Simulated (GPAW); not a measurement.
# YCuF5 (Immm) in GPAW: further runs

The runs below take YCuF5 through band structure, with PBEsol, LDA.

Program: GPAW 26.7.0. These are calculated values, not measurements. Logs are shortened: lines on timing, memory, paths and dates and some standing lists are left out, and cuts for length are marked. The log counts tension as positive stress, the text compression.

### Step 1. The crystal as given

The structure is orthorhombic, space group Immm (No. 71). The conventional cell has a = 4.232 Å, b = 6.951 Å, c = 8.067 Å, α = 90.00°, β = 90.00°, γ = 90.00°. Around Y (site symmetry mmm) lie 6 F at 2.12 to 2.21 Å. Cu (site symmetry mmm) has 2 F at 1.82 Å as nearest neighbours. Around F (site symmetry mmm) lie 2 Y at 2.12 Å. Around F (site symmetry mm2) lie 1 Cu at 1.82 Å. Around F (site symmetry m2m) lie 1 Y at 2.18 Å and 2 Cu at 2.48 Å.

The cell comes from a database or a generator and needn't be the stable form of this composition.

### Step 2. Band structure, PBEsol

Input file run.py:

```python
from ase import Atoms
from ase.dft.bandgap import bandgap
from ase.io import write
from ase.units import GPa
from gpaw import GPAW, PW, setup_paths

setup_paths.insert(0, '.')

atoms = Atoms(['Y', 'Cu', 'F', 'F', 'F', 'F', 'F'],
              cell=[[-2.116147, 3.475502, 4.033275],
                    [2.116147, -3.475502, 4.033275],
                    [2.116147, 3.475502, -4.033275]],
              scaled_positions=[[0.5, 0.5, 0.0],
                                [0.0, 0.0, 0.0],
                                [0.5, 0.0, 0.5],
                                [0.774345, 0.774345, 0.0],
                                [0.225655, 0.225655, 0.0],
                                [0.18689, 0.5, 0.68689],
                                [0.81311, 0.5, 0.31311]],
              pbc=True)

calc = GPAW(mode=PW(800),
            xc='PBEsol',
            kpts={'size': (5, 5, 5), 'gamma': True},
            occupations={'name': 'fermi-dirac', 'width': 0.05},
            nbands=50,
            convergence={'density': 1e-05, 'energy': 1e-05},
            maxiter=150,
            txt='gpaw.txt')
atoms.calc = calc
energy = atoms.get_potential_energy()
forces = atoms.get_forces()
stress = atoms.get_stress()
calc.write('gs.gpw')
write('result.traj', atoms)
print(f'Energy: {energy:.6f} eV')
print('Forces (eV/A):')
print(forces.round(4))
print('Stress (GPa):', (stress / GPa).round(3))
print('Fermi level:', round(calc.get_fermi_level(), 4), 'eV')
print(f'Gap: {bandgap(calc)[0]:.4f} eV, direct: {bandgap(calc, direct=True)[0]:.4f} eV')

path = atoms.cell.bandpath('GXLTWRX1ZGYSW,L1Y,Y1Z', npoints=100, eps=1e-4)
bs_calc = calc.fixed_density(kpts=path, symmetry='off', nbands=75,
                             convergence={'bands': 'CBM+6.0', 'eigenstates': 1e-6}, txt='bands.txt')
bs = bs_calc.band_structure()
bs.write('bs.json')
print(f'Gap on the path: {bandgap(bs_calc)[0]:.4f} eV')
```

Potentials or basis: PAW data sets generated in the run's folder for this functional, pw.

The run is started by

```console
$ gpaw-setup -f PBEsol Cu F Y
$ OMP_NUM_THREADS=1 python run.py
```

gpaw.txt:

```text
__  _  _
 | _ |_)|_||  |
 |__||  | ||/\| - 26.7.0

Input parameters:
  mode=PW(ecut=800.0),
  convergence={'density': 1e-05, 'energy': 1e-05},
  kpts=MonkhorstPack(size=(5, 5, 5), gamma=True),
  maxiter=150,
  nbands=50,
  occupations=Occupations(name='fermi-dirac', width=0.05),
  xc=XC(name='PBEsol')

Diagonalizing LCAO Hamiltonian
Converting LCAO to pw mode

       F

         F
       Y

       F  F
             F
       Cu

Atoms  # Å, Bohr magnetons
|   | symbol |         x |         y |         z |    initial magnetic moments |
|---|--------|-----------|-----------|-----------|-----------------------------|
| 0 |      Y |  0.000000 |  0.000000 |  4.033275 | ( 0.0000,  0.0000,  0.0000) |
| 1 |     Cu |  0.000000 |  0.000000 |  0.000000 | ( 0.0000,  0.0000,  0.0000) |
| 2 |      F |  0.000000 |  3.475502 |  0.000000 | ( 0.0000,  0.0000,  0.0000) |
| 3 |      F |  0.000000 | -0.000000 |  6.246293 | ( 0.0000,  0.0000,  0.0000) |
| 4 |      F | -0.000000 | -0.000000 |  1.820257 | ( 0.0000,  0.0000,  0.0000) |
| 5 |      F |  2.116147 |  1.299073 | -0.000000 | ( 0.0000,  0.0000,  0.0000) |
| 6 |      F | -0.000000 |  2.176429 |  4.033275 | ( 0.0000,  0.0000,  0.0000) |

Unit cell  # Å
| periodic |         x |         y |         z |  lengths |     angles |
|----------|-----------|-----------|-----------|----------|------------|
|      yes | -2.116147 |  3.475502 |  4.033275 | 5.729267 | 136.648019 |
|      yes |  2.116147 | -3.475502 |  4.033275 | 5.729267 | 105.308633 |
|      yes |  2.116147 |  3.475502 | -4.033275 | 5.729267 |  90.506006 |

Number of symmetries: 8
Symmetry operations  # r_c * U_cc + t_c -> r_c
|   | kind |            matrix            |
|---|------|------------------------------|
| 0 |  σ   |  1, 1, 1,  0, 0,-1,  0,-1, 0 |
| 1 |  E   |  1, 0, 0,  0, 1, 0,  0, 0, 1 |
| 2 |  C2  |  0, 1, 0,  1, 0, 0, -1,-1,-1 |
| 3 |  C2  |  0, 0, 1, -1,-1,-1,  1, 0, 0 |
| 4 |  σ   |  0, 0,-1,  1, 1, 1, -1, 0, 0 |
| 5 |  σ   |  0,-1, 0, -1, 0, 0,  1, 1, 1 |
| 6 |  i   | -1, 0, 0,  0,-1, 0,  0, 0,-1 |
| 7 |  C2  | -1,-1,-1,  0, 0, 1,  0, 1, 0 |

BZ-sampling:
  Number of BZ points: 125
  Number of IBZ points: 27

  Monkhorst-Pack size: [5, 5, 5]
  Monkhorst-Pack shift: [0, 0, 0]

K-points  # in reciprocal-cell coordinates
|     |                                coordinates |     weight |
|-----|--------------------------------------------|------------|
|   0 | (  0.00000000,   0.00000000,   0.00000000) | 0.00800000 |
|   1 | (  0.20000000,  -0.20000000,  -0.20000000) | 0.01600000 |
|   2 | (  0.20000000,  -0.20000000,   0.00000000) | 0.03200000 |
|   3 | (  0.20000000,  -0.20000000,   0.20000000) | 0.01600000 |
|   4 | (  0.20000000,   0.00000000,  -0.20000000) | 0.03200000 |
|   5 | (  0.20000000,   0.00000000,   0.00000000) | 0.03200000 |
|   6 | (  0.20000000,   0.20000000,  -0.20000000) | 0.01600000 |
|   7 | (  0.40000000,  -0.40000000,  -0.40000000) | 0.01600000 |
|   8 | (  0.40000000,  -0.40000000,  -0.20000000) | 0.03200000 |
|   9 | (  0.40000000,  -0.40000000,   0.00000000) | 0.03200000 |
| ... |                                            |            |
|  26 | (  0.40000000,   0.40000000,   0.40000000) | 0.06400000 |

Plane wave coefficients: 6122
Cutoff: 800.0 eV

Spin-components: 1 (collinear spins)
Bands:           50
Projectors:      37
Spin-degeneracy: 2
Datatype:        complex128

Parallelization:
  kpt:    1
  domain: 1
  band:   1

Density:
  Valence electrons: 57.0
  Components: 1
  Grid points: [40 40 40]
  Charge: 0.0  # |e|

Potential:
  Grid points: [40 40 40]

species:
  Y:
    name:    Yttrium
    Z:       39.0
    valence: 11
    core:    28
    charge:  0.0  # [|e|]
    compensation charges:
      type: gauss
      rc: 0.40  # [Å]
      lmax: 2
    cutoffs:
      filter: 2.39  # [Å]
      core: 1.70  # [Å]
    projectors
    | kind |    occ | energy [eV] | rcut [Å] |
    |------|--------|-------------|----------|
    |   4s |  2.000 |     -47.929 |    1.328 |
    |   5s |  2.000 |      -4.119 |    1.328 |
    |   4p |  6.000 |     -27.892 |    1.318 |
    |   5p |  0.000 |      -1.425 |    1.318 |
    |   4d |  1.000 |      -2.527 |    1.286 |
    |    d |        |      24.684 |    1.286 |

    Using partial waves for Y as LCAO basis

  Cu:
    name:    Copper
    Z:       29.0
    valence: 11
    core:    18
    charge:  0.0  # [|e|]
    compensation charges:
      type: gauss
      rc: 0.33  # [Å]
      lmax: 2
    cutoffs:
      filter: 2.06  # [Å]
      core: 2.43  # [Å]
    projectors
    | kind |    occ | energy [eV] | rcut [Å] |
    |------|--------|-------------|----------|
    |   4s |  1.000 |      -4.607 |    1.164 |
    |   4p |  0.000 |      -0.637 |    1.164 |
    |   3d | 10.000 |      -5.060 |    1.058 |
    |    s |        |      22.604 |    1.164 |
    |    p |        |      26.574 |    1.164 |
    |    d |        |      22.151 |    1.058 |

    Using partial waves for Cu as LCAO basis

  F:
    name:    Fluorine
    Z:       9.0
    valence: 7
    core:    2
    charge:  0.0  # [|e|]
    compensation charges:
      type: gauss
      rc: 0.20  # [Å]
      lmax: 2
    cutoffs:
      filter: 1.14  # [Å]
      core: 0.74  # [Å]
    projectors
    | kind |    occ | energy [eV] | rcut [Å] |
    |------|--------|-------------|----------|
    |   2s |  2.000 |     -29.719 |    0.635 |
    |   2p |  5.000 |     -11.050 |    0.635 |
    |    s |        |      -2.507 |    0.635 |
    |    p |        |      16.162 |    0.635 |
    |    d |        |       0.000 |    0.635 |

    Using partial waves for F as LCAO basis

Reference energy: -150551.984937  # eV

eigensolver:
  PPCG
  Converge bands: occupied
  niter=2

density mixing:
  MSR1-Mixer
  Pratt-step length: 0.05
  Maximum mixing coefficient: 0.75
  Old densities: 10
  SVD Regularization: 0.005
  Good broyden scale: 1.0
  Trust region scale: 1.0
  Backstep threshold: 4.0
  History deletion threshold: 6.0
  Fourier metric: weight=20.0, sigma=0.015

occupation numbers:
  Fermi-Dirac:
    width: 0.0500  # eV

poisson solver:
  ecut: 6400.0  # eV

xc functional:
  name: PBEsol with 2 nearest neighbor stencil

convergence criteria:
- Maximum integral of absolute [dens]ity change: 1e-05 electrons / valence electron
- Maximum [total energy] change in last 3 cyles: 1e-05 eV / valence electron
- Maximum integral of absolute [eigenst]ate change: 4e-08 eV^2 / valence electron
maximum number of iterations: 150

SCF iterations
|iter     | |      energy | eigst |  dens |
|---------|-|-------------|-------|-------|
|iter:   1| |  -44.479404 | +0.01 |       |
|iter:   2| |  -42.454536 | -1.48 | -1.01 |
|iter:   3| |  -38.493733 | -0.55 | -1.07 |
|iter:   4| |  -38.360770 | -2.13 | -1.48 |
|iter:   5| |  -38.357512 | -2.50 | -1.68 |
|iter:   6| |  -38.345536 | -3.12 | -2.16 |
|iter:   7| |  -38.345952 | -4.46 | -2.74 |
|iter:   8| |  -38.346079c| -5.01 | -3.05 |
|iter:   9| |  -38.346098c| -6.22 | -3.53 |
|iter:  10| |  -38.346056c| -6.93 | -3.91 |
|iter:  11| |  -38.346061c| -7.91c| -4.40 |
|iter:  12| |  -38.346062c| -7.74c| -4.86 |
|iter:  13| |  -38.346062c| -8.34c| -5.44c|

Converged in 13 steps
Energy contributions relative to reference atoms: (reference = -150551.984937)

Energy contributions:
  Kinetic:          22.362194
  Coulomb:         -29.196387
  Zero:              0.107696
  External:          0.000000
  Xc:              -31.599841
  Entropy:          -0.039448
  Spinorbit:         0.000000
  ----------------------------
  Free energy:     -38.365786
  Extrapolated:    -38.346062

dipole moment: (-31.417323, -30.864827, 18.425997)  # |e|*Ang

Fermi level: -0.422
Eigenvalues  # (at kpt = [0.000, 0.000, 0.000])
| band index |      eig [eV] | occ [0-2] |
|------------|---------------|-----------|
|          0 |       -40.075 |     2.000 |
|        ... |               |           |
|         21 |        -1.986 |     2.000 |
|         22 |        -1.792 |     2.000 |
|         23 |        -1.488 |     2.000 |
|         24 |        -1.161 |     2.000 |
|         25 |        -1.045 |     2.000 |
|         26 |        -0.977 |     2.000 |
[... 8 lines left out ...]
|         35 |         9.564 |     0.000 |
|         36 |         9.739 |     0.000 |
|        ... |               |           |
|         49 |        18.059 |     0.000 |

No gap
No difference between direct/indirect transitions

Forces  # eV/Ang
|        x |        y |        z |
|----------|----------|----------|
|  0.00000 |  0.00000 |  0.00000 |  # Y    0
|  0.00000 |  0.00000 |  0.00000 |  # Cu   1
|  0.00000 |  0.00000 | -0.00000 |  # F    2
| -0.00000 | -0.00000 | -0.18205 |  # F    3
|  0.00000 |  0.00000 |  0.18205 |  # F    4
| -0.00000 |  0.12761 |  0.00000 |  # F    5
|  0.00000 | -0.12761 | -0.00000 |  # F    6

Stress tensor  # eV/Ang^3
|         x |         y |         z |
|-----------|-----------|-----------|
|  0.031590 | -0.000000 | -0.000000 |
| -0.000000 |  0.027403 |  0.000000 |
| -0.000000 |  0.000000 |  0.027291 |

# Writing to gs.gpw (mode='')
```

It took 10 min on 1 thread of Intel Xeon Platinum 8488C (Sapphire Rapids), shared host; peak memory 1.4 GiB.

Results:

| Item | Value |
| --- | --- |
| Free energy | -38.3658 eV |
| Pressure | -4.6 GPa |
| Largest force | 0.182 eV/Å |
| Band gap along the path | none (metal or under the smearing width) |

Forces on the atoms (eV/Å):
```
Y    0.000  0.000  0.000
Cu   0.000  0.000  0.000
F    0.000  0.000  0.000
F    0.000  0.000 -0.182
F    0.000  0.000  0.182
F    0.000  0.128  0.000
F    0.000 -0.128  0.000
```

Levels at the corners of the path, in eV from the Fermi level:
| point | band 27 | band 28 | band 29 | band 30 |
| --- | --- | --- | --- | --- |
| Γ | -0.55 | -0.35 | -0.17 | 4.57 |
| X | -0.49 | -0.41 | 0.03 | 6.53 |
| L | -0.49 | -0.43 | 0.03 | 6.54 |
| T | -0.58 | -0.50 | 0.07 | 6.70 |
| W | -0.58 | -0.52 | 0.25 | 7.10 |
| R | -0.54 | -0.45 | 0.27 | 7.05 |
| X1 | -0.49 | -0.41 | 0.03 | 6.53 |
| Z | -0.46 | -0.33 | -0.17 | 5.66 |
| Γ | -0.55 | -0.35 | -0.17 | 4.57 |
| Y | -0.46 | -0.30 | -0.16 | 5.68 |
| S | -0.52 | -0.11 | -0.05 | 5.96 |
| W | -0.58 | -0.52 | 0.25 | 7.10 |
| L1 | -0.49 | -0.43 | 0.03 | 6.54 |
| Y | -0.46 | -0.30 | -0.16 | 5.68 |
| Y1 | -0.46 | -0.30 | -0.16 | 5.68 |
| Z | -0.46 | -0.33 | -0.17 | 5.66 |

Caveat: with this Cu data set, volumes or pressures lay over 1.5 % or 2 GPa off other programs in two to four cells of ten; an odd number of electrons without spin polarisation forces a metal; a magnetic or distorted state may lie lower; the run has no spin polarisation; semilocal functionals often make such compounds metallic where correlation or magnetic order opens a gap, which also shifts bond lengths.

(Continued in part 2 of 2.)
